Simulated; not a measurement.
# TiAl: scans of the energy surface, part 2 of 2

Aim: for TiAl, get the zone-centre phonons and trace the energy along mode 1.

DFT r2SCAN, scalar-relativistic, plane waves, PAW.

## (6) Point x = 0.195 Å

Contents of input.yaml:

```yaml
crystal:
  lattice:
    - [-3.1713456453, 0.0, 0.0]
    - [0.0, 3.1713456453, 3.1713456453]
    - [0.0, 3.1713456453, -3.1713456453]
  atoms:
    - { symbol: Ti, position: [1.0, 0.5409448558, 0.5] }
    - { symbol: Ti, position: [1.0, -0.0409448558, 0.0] }
    - { symbol: Al, position: [0.5, 0.4565213516, 0.0] }
    - { symbol: Al, position: [0.5, 0.0434786484, 0.5] }
basis:
  ecutwfc: 500
kpoints:
  mp_grid: { grid: [20, 14, 14] }
hamiltonian:
  xc: r2scan
scf:
  occupations: { method: gaussian, width: 0.15 }
output:
  forces: true
  stress: true
  eigenvalues: true
```

The run is started by

```sh
$ dft run input.yaml --threads 2 --pin off --max-ram 5120MiB --backend cpu --events-out ev --progress --plain --runs-dir out
```

The program printed, shortened:

```text
Warning: RAYON_NUM_THREADS=2 ignored (pool sized by the plan → 2); use --threads N
[...]
Pseudopotentials: kind: paw
Pseudopotential: Ti, paw, valence charge 12, recommended cutoff 500 eV (meta_gga), Ti.paw
Pseudopotential: Al, paw, valence charge 3, recommended cutoff 500 eV (meta_gga), Al.paw
Functional definition: r2SCAN
[...]
Crystal: 4 atoms, lattice volume = 63.791 Å³
Basis set: ecut = 500 eV, 1583 PW (Γ), exchange–correlation on 96×144×144 points (64 copies of the dense FFT grid, shifted against one another)
Bands: 19, of which v1, the nominal top of the filled ones, is band 15 counted from 1 (14 counted from 0)
Symmetry: 8 space group operations
Space group: Pmma (ITA 51), of the structure as read, at distance tolerance 4.0e-5 Å
k-points: 704 of 3920
[...]
SCF converged after 7 iterations
Free energy (F): -6090.887098 eV
[...]
E sigma→0 (E₀):  -6090.858976 eV
Entropy (-TS):   -0.056244 eV (-14.061 meV/atom)
Fermi energy:    11.436476 eV
[...]
--- Forces (eV/Å), atoms counted from 1 ---
  atom   1  Ti     0.00000000    -0.04269857    -0.04269857
  atom   2  Ti     0.00000000     0.04269857     0.04269857
  atom   3  Al     0.00000000    -0.10415047    -0.10415047
  atom   4  Al     0.00000000     0.10415047     0.10415047
[...]
--- Stress (GPa, compression-positive) ---
       -3.093898      -0.000000       0.000000
       -0.000000       2.646674       2.483028
        0.000000       2.483028       2.646674
  P = ⅓ Tr σ = 0.7332 GPa (7.332 kbar)
--- Band table (eV; the first three rows and the last of 704) ---
  k-point 0: bands = ["-47.7138", "-47.6660", "-23.0464", "-23.0097", "-22.8544", "-22.8370", "-22.8145", "-22.8110", "1.6606", "6.4206", "8.9956", "9.1521", "9.9922", "10.0252", "10.2003", "12.4510", "12.4686", "13.5274", "13.7672"]
[...]
```

It took 2.2 min on 2 threads of Intel Xeon at 2.50GHz (Skylake/Cascade Lake), shared host; peak memory 1.2 GiB.

## (7) Point x = -0.130 Å

Contents of input.yaml:

```yaml
crystal:
  lattice:
    - [-3.1713456453, 0.0, 0.0]
    - [0.0, 3.1713456453, 3.1713456453]
    - [0.0, 3.1713456453, -3.1713456453]
  atoms:
    - { symbol: Ti, position: [1.0, 0.4727034294, 0.5] }
    - { symbol: Ti, position: [1.0, 0.0272965706, 0.0] }
    - { symbol: Al, position: [0.5, 0.5289857656, 0.0] }
    - { symbol: Al, position: [0.5, -0.0289857656, 0.5] }
basis:
  ecutwfc: 500
kpoints:
  mp_grid: { grid: [20, 14, 14] }
hamiltonian:
  xc: r2scan
scf:
  occupations: { method: gaussian, width: 0.15 }
output:
  forces: true
  stress: true
  eigenvalues: true
```

The run is started by

```sh
$ dft run input.yaml --threads 2 --pin off --max-ram 5120MiB --backend cpu --events-out ev --progress --plain --runs-dir out
```

The program printed, shortened:

```text
Warning: RAYON_NUM_THREADS=2 ignored (pool sized by the plan → 2); use --threads N
[...]
[... 4 set-up lines as earlier in the session ...]
[...]
Crystal: 4 atoms, lattice volume = 63.791 Å³
Basis set: ecut = 500 eV, 1583 PW (Γ), exchange–correlation on 96×144×144 points (64 copies of the dense FFT grid, shifted against one another)
Bands: 19, of which v1, the nominal top of the filled ones, is band 15 counted from 1 (14 counted from 0)
[... 2 set-up lines as earlier in the session ...]
k-points: 704 of 3920
[...]
SCF converged after 7 iterations
Free energy (F): -6090.867812 eV
[...]
E sigma→0 (E₀):  -6090.842616 eV
Entropy (-TS):   -0.050393 eV (-12.598 meV/atom)
Fermi energy:    11.514590 eV
[...]
--- Forces (eV/Å), atoms counted from 1 ---
  atom   1  Ti     0.00000000    -0.04431435    -0.04431435
  atom   2  Ti     0.00000000     0.04431435     0.04431435
  atom   3  Al     0.00000000     0.08613367     0.08613367
  atom   4  Al     0.00000000    -0.08613367    -0.08613367
[...]
--- Stress (GPa, compression-positive) ---
       -1.626720      -0.000000      -0.000000
       -0.000000       1.356720       1.399930
        0.000000       1.399930       1.356720
  P = ⅓ Tr σ = 0.3622 GPa (3.622 kbar)
--- Band table (eV; the first three rows and the last of 704) ---
  k-point 0: bands = ["-47.6993", "-47.6603", "-23.0168", "-22.9944", "-22.8424", "-22.8274", "-22.8250", "-22.8051", "1.6742", "6.3841", "9.0865", "9.1703", "9.9731", "9.9904", "10.0847", "12.4648", "12.4762", "13.6021", "13.7037"]
[...]
```

Wall time 1.9 min (2 threads of Intel Xeon at 2.50GHz (Skylake/Cascade Lake), shared host); peak memory 1.2 GiB.

## (8) Point x = 0.065 Å

Contents of input.yaml:

```yaml
crystal:
  lattice:
    - [-3.1713456453, 0.0, 0.0]
    - [0.0, 3.1713456453, 3.1713456453]
    - [0.0, 3.1713456453, -3.1713456453]
  atoms:
    - { symbol: Ti, position: [1.0, 0.5136482853, 0.5] }
    - { symbol: Ti, position: [1.0, -0.0136482853, 0.0] }
    - { symbol: Al, position: [0.5, 0.4855071172, 0.0] }
    - { symbol: Al, position: [0.5, 0.0144928828, 0.5] }
basis:
  ecutwfc: 500
kpoints:
  mp_grid: { grid: [20, 14, 14] }
hamiltonian:
  xc: r2scan
scf:
  occupations: { method: gaussian, width: 0.15 }
output:
  forces: true
  stress: true
  eigenvalues: true
```

The run is started by

```sh
$ dft run input.yaml --threads 2 --pin off --max-ram 5120MiB --backend cpu --events-out ev --progress --plain --runs-dir out
```

The program printed, shortened:

```text
[...]
SCF converged after 6 iterations
Free energy (F): -6090.845458 eV
[...]
E sigma→0 (E₀):  -6090.822686 eV
Entropy (-TS):   -0.045545 eV (-11.386 meV/atom)
Fermi energy:    11.579408 eV
[...]
--- Forces (eV/Å), atoms counted from 1 ---
  atom   1  Ti     0.00000000     0.05885714     0.05885714
  atom   2  Ti     0.00000000    -0.05885714    -0.05885714
  atom   3  Al     0.00000000    -0.04745830    -0.04745830
  atom   4  Al     0.00000000     0.04745830     0.04745830
[...]
--- Stress (GPa, compression-positive) ---
       -0.469545      -0.000000       0.000000
       -0.000000       0.430480       0.459622
        0.000000       0.459622       0.430480
  P = ⅓ Tr σ = 0.1305 GPa (1.305 kbar)
--- Band table (eV; the first three rows and the last of 704) ---
  k-point 0: bands = ["-47.6901", "-47.6562", "-22.9970", "-22.9892", "-22.8323", "-22.8281", "-22.8264", "-22.7986", "1.6834", "6.3614", "9.1597", "9.1841", "9.9636", "9.9684", "9.9969", "12.4745", "12.4794", "13.6460", "13.6689"]
[...]
```

It took 1.7 min on 2 threads of Intel Xeon at 2.50GHz (Skylake/Cascade Lake), shared host; peak memory 1.2 GiB.

## (9) x = 0.228 Å

Contents of input.yaml:

```yaml
crystal:
  lattice:
    - [-3.1713456453, 0.0, 0.0]
    - [0.0, 3.1713456453, 3.1713456453]
    - [0.0, 3.1713456453, -3.1713456453]
  atoms:
    - { symbol: Ti, position: [1.0, 0.5477689985, 0.5] }
    - { symbol: Ti, position: [1.0, -0.0477689985, 0.0] }
    - { symbol: Al, position: [0.5, 0.4492749102, 0.0] }
    - { symbol: Al, position: [0.5, 0.0507250898, 0.5] }
basis:
  ecutwfc: 500
kpoints:
  mp_grid: { grid: [20, 14, 14] }
hamiltonian:
  xc: r2scan
scf:
  occupations: { method: gaussian, width: 0.15 }
output:
  forces: true
  stress: true
  eigenvalues: true
```

The run is started by

```sh
$ dft run input.yaml --threads 2 --pin off --max-ram 5120MiB --backend cpu --events-out ev --progress --plain --runs-dir out
```

The program printed, shortened:

```text
[...]
SCF converged after 7 iterations
Free energy (F): -6090.889794 eV
[...]
E sigma→0 (E₀):  -6090.860582 eV
Entropy (-TS):   -0.058425 eV (-14.606 meV/atom)
Fermi energy:    11.401042 eV
[...]
--- Forces (eV/Å), atoms counted from 1 ---
  atom   1  Ti     0.00000000    -0.10973307    -0.10973307
  atom   2  Ti     0.00000000     0.10973307     0.10973307
  atom   3  Al     0.00000000    -0.09377957    -0.09377957
  atom   4  Al     0.00000000     0.09377957     0.09377957
[...]
--- Stress (GPa, compression-positive) ---
       -3.922346      -0.000000       0.000000
       -0.000000       3.385344       2.981237
        0.000000       2.981237       3.385344
  P = ⅓ Tr σ = 0.9494 GPa (9.494 kbar)
--- Band table (eV; the first three rows and the last of 704) ---
  k-point 0: bands = ["-47.7210", "-47.6673", "-23.0619", "-23.0202", "-22.8598", "-22.8443", "-22.8122", "-22.8028", "1.6523", "6.4443", "8.9489", "9.1425", "10.0036", "10.0458", "10.2663", "12.4432", "12.4652", "13.4814", "13.6943"]
[...]
```

Wall time 1.8 min (2 threads of Intel Xeon at 2.50GHz (Skylake/Cascade Lake), shared host); peak memory 1.2 GiB.

## (10) At x = 0.163 Å

Contents of input.yaml:

```yaml
crystal:
  lattice:
    - [-3.1713456453, 0.0, 0.0]
    - [0.0, 3.1713456453, 3.1713456453]
    - [0.0, 3.1713456453, -3.1713456453]
  atoms:
    - { symbol: Ti, position: [1.0, 0.5341207132, 0.5] }
    - { symbol: Ti, position: [1.0, -0.0341207132, 0.0] }
    - { symbol: Al, position: [0.5, 0.463767793, 0.0] }
    - { symbol: Al, position: [0.5, 0.036232207, 0.5] }
basis:
  ecutwfc: 500
kpoints:
  mp_grid: { grid: [20, 14, 14] }
hamiltonian:
  xc: r2scan
scf:
  occupations: { method: gaussian, width: 0.15 }
output:
  forces: true
  stress: true
  eigenvalues: true
```

The run is started by

```sh
$ dft run input.yaml --threads 2 --pin off --max-ram 5120MiB --backend cpu --events-out ev --progress --plain --runs-dir out
```

The program printed, shortened:

```text
Warning: RAYON_NUM_THREADS=2 ignored (pool sized by the plan → 2); use --threads N
[...]
[... 4 set-up lines as earlier in the session ...]
[...]
Crystal: 4 atoms, lattice volume = 63.791 Å³
Basis set: ecut = 500 eV, 1583 PW (Γ), exchange–correlation on 96×144×144 points (64 copies of the dense FFT grid, shifted against one another)
Bands: 19, of which v1, the nominal top of the filled ones, is band 15 counted from 1 (14 counted from 0)
[... 2 set-up lines as earlier in the session ...]
k-points: 704 of 3920
[...]
SCF converged after 7 iterations
Free energy (F): -6090.878908 eV
[...]
E sigma→0 (E₀):  -6090.852184 eV
Entropy (-TS):   -0.053447 eV (-13.362 meV/atom)
Fermi energy:    11.475413 eV
[...]
--- Forces (eV/Å), atoms counted from 1 ---
  atom   1  Ti     0.00000000     0.01034136     0.01034136
  atom   2  Ti     0.00000000    -0.01034136    -0.01034136
  atom   3  Al     0.00000000    -0.09970318    -0.09970318
  atom   4  Al     0.00000000     0.09970318     0.09970318
[...]
--- Stress (GPa, compression-positive) ---
       -2.329371      -0.000000       0.000000
       -0.000000       1.967189       1.939778
        0.000000       1.939778       1.967189
  P = ⅓ Tr σ = 0.5350 GPa (5.350 kbar)
--- Band table (eV; the first three rows and the last of 704) ---
  k-point 0: bands = ["-47.7062", "-47.6633", "-23.0309", "-23.0009", "-22.8484", "-22.8312", "-22.8214", "-22.8084", "1.6679", "6.4006", "9.0420", "9.1615", "9.9818", "10.0065", "10.1398", "12.4583", "12.4726", "13.5681", "13.7316"]
[...]
```

Run time: 1.7 min. Hardware: 2 threads of Intel Xeon at 2.50GHz (Skylake/Cascade Lake), shared host; peak memory 1.2 GiB.

## (11) Results of the scan

The scan, with free energies counted from the undisturbed cell:

```csv
x (Å),ΔE (meV/cell),force along the mode (eV/Å),pressure (GPa)
-0.260,-49.8,0.293,1.2
-0.130,-32.9,-0.362,0.4
0.000,0.0,0.000,0.1
0.065,-10.5,0.291,0.1
0.163,-44.0,0.309,0.5
0.195,-52.2,0.181,0.7
0.228,-54.9,-0.027,0.9
```

Not run, since symmetry makes them alike: 0.260 repeats -0.260, -0.195 repeats 0.195, 0.130 repeats -0.130, -0.065 repeats 0.065. Energy, pressure and gap are the same there.

## (12) Outcome

The summary covers parts 1 to 2.

| quantity | value |
| --- | --- |
| modes | 12 from 104i to 349 cm⁻¹ |
| harmonic wavenumber of the mode (frozen normal mode) | 104i cm⁻¹ |
| the same from the force at an amplitude of 0.065 Å (frozen normal mode) | 94i cm⁻¹ |
| lowest sampled point (frozen normal mode) | 54.9 meV/cell below the start, at x = 0.228 Å |

In words: 2 modes are unstable at this geometry, the strongest at 104i cm⁻¹. Frozen normal mode: the force at the smallest amplitude gives 94i cm⁻¹ against 104i cm⁻¹ from the phonon run; the difference shows that the curve is already anharmonic at that amplitude. Cell and other modes are frozen, so the relaxed gain would be larger.
